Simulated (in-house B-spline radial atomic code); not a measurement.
# Ti⁴⁺: a fraction of an electron removed from 3p

How does the RPBE energy of Ti⁴⁺ change when part of an electron is removed from 3p?

Program: in-house B-spline radial atomic code version 1. Level of theory: non-relativistic RPBE, spin-polarised, spherical fractional occupations, point nucleus, basis-set limit. These are calculated values, not measurements, unless marked.

## Step 1: The atom as given

| Item | Value |
| --- | --- |
| element | titanium (Z = 22) |
| charge | +4 |
| electrons | 18 |
| configuration | [Ne] 3s2 3p6 |
| Hamiltonian | non-relativistic |
| nucleus | point |

The outer shells:

[Ne] 3s2 3p6
```
[Ne] core
3s [↑↓]
3p [↑↓][↑↓][↑↓]
```

Where spins are not typed, each open shell is filled with up spins first.

## Step 2: The start, at fraction 0

Input settings:

```ini
Z = 22
electrons = 18.0
configuration = [Ne] 3s2 3p6
hamiltonian = nr
method = rpbe,pbe
spin_polarised = True
```

## Step 3: 0.12 electron removed from 3p

Input settings:

```ini
Z = 22
electrons = 17.88
configuration = [Ne] 3s2 3p5.88
hamiltonian = nr
method = rpbe,pbe
spin_polarised = True
```

## Step 4: 0.22 electron removed from 3p

Input settings:

```ini
Z = 22
electrons = 17.78
configuration = [Ne] 3s2 3p5.78
hamiltonian = nr
method = rpbe,pbe
spin_polarised = True
```

## Step 5: 0.3 electron removed from 3p

Input settings:

```ini
Z = 22
electrons = 17.7
configuration = [Ne] 3s2 3p5.7
hamiltonian = nr
method = rpbe,pbe
spin_polarised = True
```

## Step 6: 0.5 electron removed from 3p

Input settings:

```ini
Z = 22
electrons = 17.5
configuration = [Ne] 3s2 3p5.5
hamiltonian = nr
method = rpbe,pbe
spin_polarised = True
```

## Step 7: 0.53 electron removed from 3p

Input settings:

```ini
Z = 22
electrons = 17.47
configuration = [Ne] 3s2 3p5.47
hamiltonian = nr
method = rpbe,pbe
spin_polarised = True
```

## Step 8: 0.64 electron removed from 3p

Input settings:

```ini
Z = 22
electrons = 17.36
configuration = [Ne] 3s2 3p5.36
hamiltonian = nr
method = rpbe,pbe
spin_polarised = True
```

## Step 9: 0.85 electron removed from 3p

Input settings:

```ini
Z = 22
electrons = 17.15
configuration = [Ne] 3s2 3p5.15
hamiltonian = nr
method = rpbe,pbe
spin_polarised = True
```

## Step 10: 0.92 electron removed from 3p

Input settings:

```ini
Z = 22
electrons = 17.08
configuration = [Ne] 3s2 3p5.08
hamiltonian = nr
method = rpbe,pbe
spin_polarised = True
```

## Step 11: 1 electron removed from 3p

Input settings:

```ini
Z = 22
electrons = 17.0
configuration = [Ne] 3s2 3p5
hamiltonian = nr
method = rpbe,pbe
spin_polarised = True
```

**Question.** How does the energy change with the fraction, and which way and how far does it bend from the straight line between the ends?

**Answer**, as computed:

| fraction | energy change (eV) | less the straight line (eV) | level 3p down (eV) | sum of <r²> (bohr²) |
| --- | --- | --- | --- | --- |
| 0 | 0.0000 | 0.0000 | -89.330 | 10.485 |
| 0.12 | 10.8608 | -1.0487 | -91.685 | 10.265 |
| 0.22 | 20.1278 | -1.7062 | -93.657 | 10.084 |
| 0.3 | 27.6836 | -2.0901 | -95.239 | 9.9417 |
| 0.5 | 47.1287 | -2.4942 | -99.217 | 9.5915 |
| 0.53 | 50.1142 | -2.4861 | -99.816 | 9.5398 |
| 0.64 | 61.2150 | -2.3024 | -102.02 | 9.3518 |
| 0.85 | 83.0819 | -1.2771 | -106.24 | 9.0003 |
| 0.92 | 90.5684 | -0.7378 | -107.66 | 8.8851 |
| 1 | 99.2458 | 0.0000 | -109.28 | 8.7547 |

**Reading.** From fraction 0 to 1 the energy changes by 99.246 eV. It sags under the straight line by up to 2.49 eV (at 0.5); exact theory is straight between whole electron numbers, so this convex bend is an error (delocalisation) that favours fractional charges. Slater's transition state, the slope from the orbital energy at fraction 0.5 (Janak's theorem), gives 99.217 eV for the whole step. The tabulated ionisation energy is 99.299 ± 0.012 eV (measured; NIST Atomic Spectra Database), so the whole step is off by -0.05 eV, and minus the highest level at fraction 0 (89.330 eV) by -9.97 eV.

**Sources of the measured values.**

NIST Atomic Spectra Database reports: ionisation energy of Ti⁴⁺ 99.299 ± 0.012 eV.

Time and hardware: 10 timed runs behind this took 0.04 to 0.13 s of wall time each (median 0.04 s), on one thread (processor not recorded).
